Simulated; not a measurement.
# MnSe: varying the input, part 2 of 2

The task: vary one input for MnSe at random, run each variation, and where one fails, undo its changes one group at a time.

DFT PBE, scalar-relativistic, plane waves, PAW for the reference; the trials change it, as their inputs show.

These settings were drawn at random to show what each does; none of the numbers is a converged property of the crystal.

The input of step 2, to which the differences refer:

```yaml
crystal:
  lattice:
    - [0.0, 2.724, 2.724]
    - [2.724, 0.0, 2.724]
    - [2.724, 2.724, 0.0]
  atoms:
    - { symbol: Mn, position: [0.0, 0.0, 0.0], spin: 4.0 }
    - { symbol: Se, position: [0.5, 0.5, 0.5] }
basis:
  ecutwfc: 420
kpoints:
  mp_grid: { grid: [4, 4, 4] }
hamiltonian:
  xc: pbe
scf:
  occupations: { method: gaussian, width: 0.1 }
  lower_state_search: "off"
output:
  forces: true
  stress: true
  eigenvalues: true
  populations: true
magnetization:
  spin_polarized: true
```

## Step 8: Trial 5

The COD entry's cell or inner coordinates are ideal or old and differ from later refinements, so a difference from it is no clean test against experiment.

File input.yaml:

```yaml
crystal:
  lattice:
    - [0.0, 2.8372651112, 2.8372651112]
    - [2.8372651112, 0.0, 2.8372651112]
    - [2.8372651112, 2.8372651112, 0.0]
  atoms:
    - { symbol: Mn, position: [0.0, 0.0, 0.0], spin: 4.64 }
    - { symbol: Se, position: [0.5, 0.5, 0.5], spin: 0.11 }
  symmetry: { detect: false }
basis:
  ecutwfc: "8 Ha"
  ecutrho_ratio: 2
kpoints:
  mp_grid: { grid: [3, 1, 3] }
hamiltonian:
  xc: rpbe
scf:
  occupations: { method: fermi_dirac, width: "300 K" }
  lower_state_search: "off"
  mixing: { algorithm: broyden, ndim: 20 }
  max_iter: 63
output:
  forces: true
  stress: true
  eigenvalues: true
  populations: true
magnetization:
  spin_polarized: true
```

On the command line:

```console
$ dft run input.yaml --threads 1 --pin off --max-ram 1331MiB --backend cpu --events-out ev --progress --plain --runs-dir out
```

What it wrote:

```text
Warning: basis.ecutwfc = 217.691089967904 eV is below the records' recommended 420 eV, and the density's cutoff is lower with it unless basis.ecutrho_ratio is high enough to keep the records' density cutoff: compare with a run at a higher cutoff
Warning: basis.ecutrho_ratio = 2 (ecutrho = 435.382179935808 eV) is below the records' recommended 1680 eV
settings of this run that can trade accuracy for cost: basis.ecutrho_ratio < 4. Do not mix this run's numbers with those of runs without the same settings; the input reference describes each key
Warning: RAYON_NUM_THREADS=1 ignored (pool sized by the plan → 1); use --threads N
Engine: dft, x86_64-unknown-linux-gnu
Pseudopotentials: kind: paw
Pseudopotential: Mn, paw, valence charge 15, recommended cutoff 420 eV (normal), Mn.paw
Pseudopotential: Se, paw, valence charge 16, recommended cutoff 420 eV (normal), Se.paw
Functional definition: RPBE
  parameter kappa = 0.804
  parameter beta = 0.06672455060314922
  exchange = rpbe_x(kappa = kappa, mu = beta*pi^2/3)
  correlation = pbe_c(beta = beta)
Crystal: 2 atoms, lattice volume = 45.680 Å³
Basis set: ecut = 217.691089967904 eV, 331 PW (Γ), exchange–correlation on 32×32×32 points (8 copies of the dense FFT grid, shifted against one another)
Bands: 22, of which v1, the nominal top of the filled ones, is band 16 counted from 1 (15 counted from 0)
Symmetry: 1 space group operations
k-points: 5 of 9 (time reversal used)
Non-local potential: Mn, projectors of the file, l = 0: 3, l = 1: 2, l = 2: 3, l = 3: 1
Non-local potential: Se, projectors of the file, l = 0: 2, l = 1: 2, l = 2: 3, l = 3: 1
PAW form: soft (Blöchl's): semilocal exchange-correlation on the pseudo side does not see the compensation charge
PAW frozen core: Mn, regenerated for the run's functional, and the local potential with it (the file was generated under x = pbe(κ = 0.804, μ = 0.2195149727645171), c = pbe(β = 0.06672455060314922))
PAW frozen core: Se, regenerated for the run's functional, and the local potential with it (the file was generated under x = pbe(κ = 0.804, μ = 0.2195149727645171), c = pbe(β = 0.06672455060314922))
PAW one-centre angular grid: Mn, 590 points (default); XC on 64 Gauss nodes
PAW one-centre angular grid: Se, 590 points (default); XC on 64 Gauss nodes
Initial density: superposition of atomic densities (chi_scale 0.1, normalization cell, long waves kept (reshape's long-wave potential 0.00 eV rms))
Starting moments: Σ|m| = 4.75 μB on 2 of 2 sites
Initial wavefunctions: pseudopotential atomic-orbital guess
Functional: x = rpbe, c = pbe(β = 0.06672455060314922)
SCF iter   1: F=—  HF=-9377.053291 eV  |F-HF|=—  |Δ(HF+E_count)|=         —  Δρ=3.05e-1 (↑7.18e-2 ↓3.05e-1)  dr2=7.23e1  dr2_m=7.91e0  M=1.661 μB ∫|m|=2.189 μB  β_m=0.30  ethr=3.10e-3  ⟨swp⟩=4.3  Hψ=807  notcnv=0
preconditioner: auto → none  [metal: Δε(μ)=0.023 eV  Ē_g=8.931 eV  σ=0.026 eV  W_gap=0.21  n_scr=14 (ndim 20)  ℏωp=19.8 eV  f_vac=0.116  D(μ)=13.71/eV (n_scr^D=330)  sad-step TF]
SCF iter   2: F=—  HF=-9373.042877 eV  |F-HF|=—  |Δ(HF+E_count)|=    4.01e0  Δρ=6.23e-2 (↑4.80e-2 ↓6.23e-2)  dr2=2.42e0  dr2_m=3.27e-1  M=4.563 μB ∫|m|=4.615 μB  β_m=1.00  ethr=3.10e-3  ⟨swp⟩=2.8  Hψ=542  notcnv=0  defer=15  κ⁻¹=1.0e0(r=1)
SCF iter   3: F=—  HF=-9372.726480 eV  |F-HF|=—  |Δ(HF+E_count)|=   3.16e-1  Δρ=4.27e-2 (↑2.20e-2 ↓4.27e-2)  dr2=1.01e0  dr2_m=1.67e-1  M=4.997 μB ∫|m|=5.050 μB  β_m=1.00  ethr=3.10e-3  ⟨swp⟩=2.1  Hψ=402  notcnv=0  defer=12  κ⁻¹=2.1e-3(r=2)
SCF iter   4: F=—  HF=-9372.528288 eV  |F-HF|=—  |Δ(HF+E_count)|=   1.98e-1  Δρ=1.66e-2 (↑1.51e-2 ↓1.66e-2)  dr2=3.44e-1  dr2_m=3.98e-3  M=5.000 μB ∫|m|=5.062 μB  β_m=1.20  ethr=3.10e-3  ⟨swp⟩=2.0  Hψ=344  notcnv=0  defer=12
Mixer restart at iter 4: flushing history
spin-set hold released at iteration 4 (site moments contracting): the magnetisation degrees of freedom join the quasi-Newton model from the next iteration; the mixer history was flushed
SCF iter   5: F=—  HF=-9372.551998 eV  |F-HF|=—  |Δ(HF+E_count)|=   2.37e-2  Δρ=8.56e-3 (↑8.56e-3 ↓8.27e-3)  dr2=8.35e-2  dr2_m=2.04e-3  M=4.982 μB ∫|m|=5.054 μB  β_m=1.20  ethr=1.11e-3  ⟨swp⟩=2.0  Hψ=314  notcnv=0  defer=12  κ⁻¹=1.0e0(r=1)
SCF iter   6: F=—  HF=-9372.605496 eV  |F-HF|=—  |Δ(HF+E_count)|=   5.35e-2  Δρ=5.98e-3 (↑5.98e-3 ↓5.56e-3)  dr2=3.73e-2  dr2_m=2.72e-4  M=4.998 μB ∫|m|=5.069 μB  β_m=1.20  ethr=2.69e-4  ⟨swp⟩=2.0  Hψ=299  notcnv=0  defer=12  κ⁻¹=2.1e-2(r=2)
SCF iter   7: F=—  HF=-9372.684185 eV  |F-HF|=—  |Δ(HF+E_count)|=   7.87e-2  Δρ=1.64e-3 (↑1.64e-3 ↓1.21e-3)  dr2=1.99e-3  dr2_m=4.33e-4  M=5.000 μB ∫|m|=5.073 μB  β_m=1.20  ethr=1.20e-4  ⟨swp⟩=2.0  Hψ=416  notcnv=0  defer=12  κ⁻¹=4.4e-3(r=3)
SCF iter   8: F=—  HF=-9372.689205 eV  |F-HF|=—  |Δ(HF+E_count)|=   5.02e-3  Δρ=5.66e-4 (↑5.40e-4 ↓5.66e-4)  dr2=3.10e-4  dr2_m=2.69e-5  M=5.000 μB ∫|m|=5.072 μB  β_m=1.20  ethr=6.42e-6  ⟨swp⟩=2.0  Hψ=361  notcnv=0  defer=12  κ⁻¹=1.7e-3(r=4)
SCF iter   9: F=—  HF=-9372.689727 eV  |F-HF|=—  |Δ(HF+E_count)|=   5.23e-4  Δρ=3.59e-4 (↑3.43e-4 ↓3.59e-4)  dr2=1.19e-4  dr2_m=3.32e-7  M=5.000 μB ∫|m|=5.072 μB  β_m=1.20  ethr=1.00e-6  ⟨swp⟩=1.9  Hψ=254  notcnv=0  defer=12  κ⁻¹=8.3e-5(r=5)
SCF iter  10: F=—  HF=-9372.690040 eV  |F-HF|=—  |Δ(HF+E_count)|=   3.13e-4  Δρ=8.08e-5 (↑7.21e-5 ↓8.08e-5)  dr2=5.14e-6  dr2_m=3.53e-7  M=5.000 μB ∫|m|=5.072 μB  β_m=1.20  ethr=3.83e-7  ⟨swp⟩=2.0  Hψ=364  notcnv=0  defer=12  κ⁻¹=1.7e-5(r=6)
SCF iter  11: F=—  HF=-9372.690049 eV  |F-HF|=—  |Δ(HF+E_count)|=   8.81e-6  Δρ=2.42e-5 (↑2.14e-5 ↓2.42e-5)  dr2=4.59e-7  dr2_m=5.25e-9  M=5.000 μB ∫|m|=5.072 μB  β_m=1.20  ethr=1.66e-8  ⟨swp⟩=2.0  Hψ=376  notcnv=0  defer=12  κ⁻¹=2.1e-6(r=7)
SCF iter  12: F=—  HF=-9372.690049 eV  |F-HF|=—  |Δ(HF+E_count)|=   2.99e-7  Δρ=1.39e-5 (↑1.14e-5 ↓1.39e-5)  dr2=1.24e-7  dr2_m=3.94e-9  M=5.000 μB ∫|m|=5.072 μB  β_m=1.20  ethr=3.23e-10  ⟨swp⟩=6.1  Hψ=837  notcnv=0  κ⁻¹=1.7e-7(r=8)
SCF iter  13: F=—  HF=-9372.690049 eV  |F-HF|=—  |Δ(HF+E_count)|=   2.07e-7  Δρ=6.58e-6 (↑6.27e-6 ↓6.58e-6)  dr2=2.66e-8  dr2_m=1.69e-10  M=5.000 μB ∫|m|=5.072 μB  β_m=1.20  ethr=3.23e-10  ⟨swp⟩=4.0  Hψ=758  notcnv=0  κ⁻¹=2.4e-8(r=9)
SCF iter  14: F=-9372.690050 eV  HF=-9372.690050 eV  |F-HF|=3.66e-9  |Δ(HF+E_count)|=   8.61e-8  Δρ=1.18e-6 (↑1.18e-6 ↓1.10e-6)  dr2=1.62e-9  dr2_m=6.54e-11  M=5.000 μB ∫|m|=5.072 μB  ethr=8.59e-11  ⟨swp⟩=4.0  Hψ=713  notcnv=0
SCF 1 converged in 14 iterations: F = -9372.690050 eV  dr2 = 1.62e-9
this state was not tested for a lower state beside it, because the mixer in use, unlike msr1, does not test its closes by its own steps (another_mixer; see scf.mixing.algorithm and scf.lower_state_search)
SCF converged after 14 iterations
Magnetization: 4.9998 μB (17.9999 up, 13.0001 down)
Absolute magnetization: 5.0607 μB (∫|ρ↑−ρ↓|, with the PAW one-centre terms)
Spin contamination: 0.0076 ħ² per cell (⟨S²⟩ above its minimum at these occupations)
Per-site moments (μB) at R_I (Å): [(4.459413479652898, 1.17037185837), (0.23491580312988866, 1.17037185837)]
Free energy (F): -9372.690050 eV
Harris-Foulkes:  -9372.690050 eV  (|F-HF|=3.66e-9)
Internal energy: -9372.690006 eV  (E = F + TS)
E sigma→0 (E₀):  -9372.690028 eV
Entropy (-TS):   -0.000043 eV (-0.022 meV/atom)
Fermi energy:    9.332786 eV
--- Per-component energies (eV) ---
  E_band       = -719.476659
  E_kinetic    = 434.191089
  E_local      = -4670.990755  (includes V_loc(G=0)·N_el)
  E_nonlocal   = -311.234634
  E_hartree    = 2123.190382
  E_xc         = -217.045661
  E_vxc        = -241.446112  (∫ρ·V_xc dr)
  E_paw        = -3267.298985  (= ΣΔE_a)
  E_vpaw       = -174.970049  (= ΣTr[D̂ρ^β])
  E_aug_tail   = -1.405559  (compensation charges beyond the density's cutoff)
  E_ewald      = -3461.771597
  E_core_change = -0.324287  (= ΣΔE_core)
  E_smearing   = -0.000043  (= −TS)
  E_closure    = 0.000000  (closes the sum)
  Σ components = -9372.690050   (vs F -9372.690050, Δ=0.00e0)
--- Forces (eV/Å), atoms counted from 1 ---
  atom   1  Mn    -0.00000001     0.00000001     0.00000006
  atom   2  Se     0.00000000     0.00000000    -0.00000001
  max |Σ_I F_I| component: 5.47e-8 eV/Å
--- Stress (GPa, compression-positive) ---
       16.186230      -0.000000       5.423731
       -0.000000       9.114514      -0.000000
        5.423731       0.000000      16.186230
  P = ⅓ Tr σ = 13.8290 GPa (138.290 kbar)
--- Band table (eV; the first three rows and the last of 10) ---
  k-point 0 ↑: bands = ["-74.1649", "-42.6328", "-42.5689", "-42.4914", "-39.8663", "-39.8611", "-39.7712", "-39.7638", "-39.7429", "-4.1293", "5.6547", "5.6674", "5.7419", "5.8566", "5.8895", "8.1564", "8.2055", "8.2585", "9.9872", "17.4361", "17.4804", "17.6694"]
  k-point 1 ↑: bands = ["-74.1518", "-42.6179", "-42.5506", "-42.4706", "-39.8707", "-39.8624", "-39.7761", "-39.7572", "-39.7353", "-3.4899", "4.2143", "5.1835", "5.2285", "5.8365", "5.9360", "6.2446", "9.0519", "9.1104", "12.3544", "15.1888", "15.2543", "15.8385"]
  k-point 2 ↑: bands = ["-74.1518", "-42.6179", "-42.5506", "-42.4706", "-39.8707", "-39.8624", "-39.7761", "-39.7572", "-39.7353", "-3.4899", "4.2143", "5.1835", "5.2285", "5.8365", "5.9360", "6.2446", "9.0519", "9.1104", "12.3544", "15.1888", "15.2543", "15.8385"]
  k-point 4 ↓: bands = ["-69.3358", "-39.8764", "-39.8738", "-39.7710", "-39.7643", "-39.6975", "-38.0323", "-37.9052", "-37.9002", "-2.8167", "5.1955", "5.6110", "6.9483", "10.0607", "10.4032", "10.4250", "10.4982", "10.9661", "13.4062", "16.3767", "17.4476", "17.5656"]
--- Löwdin populations: 2 sites ---
  site symbol       q [e]    m [muB]
     0     Mn     13.9796     4.6026
     1     Se     16.8979     0.3456
  spilling = 0.003952 (of n_electrons = 31.000000)
settings of this run that can trade accuracy for cost: basis.ecutrho_ratio < 4. Do not mix this run's numbers with those of runs without the same settings; the input reference describes each key
```

It took 2.7 s on 1 thread of an x86-64 CPU, shared host; peak memory 0.29 GiB.

The run converges in 14 SCF iterations on 5 irreducible k-points: pressure 13.83 GPa, gap between the k-points 0.42 eV, cell moment 5.00 μB. It warns that the cutoff lies under the recommended one; that the state wasn't tested for a lower one.

## Step 9: The trials side by side

What follows sums up all 2 parts.

| trial | keys drawn | first outcome | set back | last run, energy against the reference (per atom) | its CPU time |
| --- | --- | --- | --- | --- | --- |
| 1 | the structure, the k-points | converged | none | 28.2 meV | 9.2 s |
| 2 | the functional | converged | none | n/a | 4.1 s |
| 3 | the band count, the k-points, the occupations | refused | the occupations | 948 meV | 3.1 s |
| 4 | the wavefunction cutoff, the k-points, the grid and accuracy keys | converged | none | 778 meV | 4.5 s |
| 5 | the structure, the wavefunction cutoff, the k-points, the mixing, the occupations, the density cutoff, the symmetry keys, the functional | converged | none | n/a | 2.7 s |

Of the 5 drawn inputs in this table 4 converged at once. Energies (at zero smearing) are compared only where functional, U, dispersion, potentials, charge, fields and number of atoms are the reference's. The inputs are trials, many of them unsound on purpose. Their numbers show the effect of the settings and aren't properties of the material.
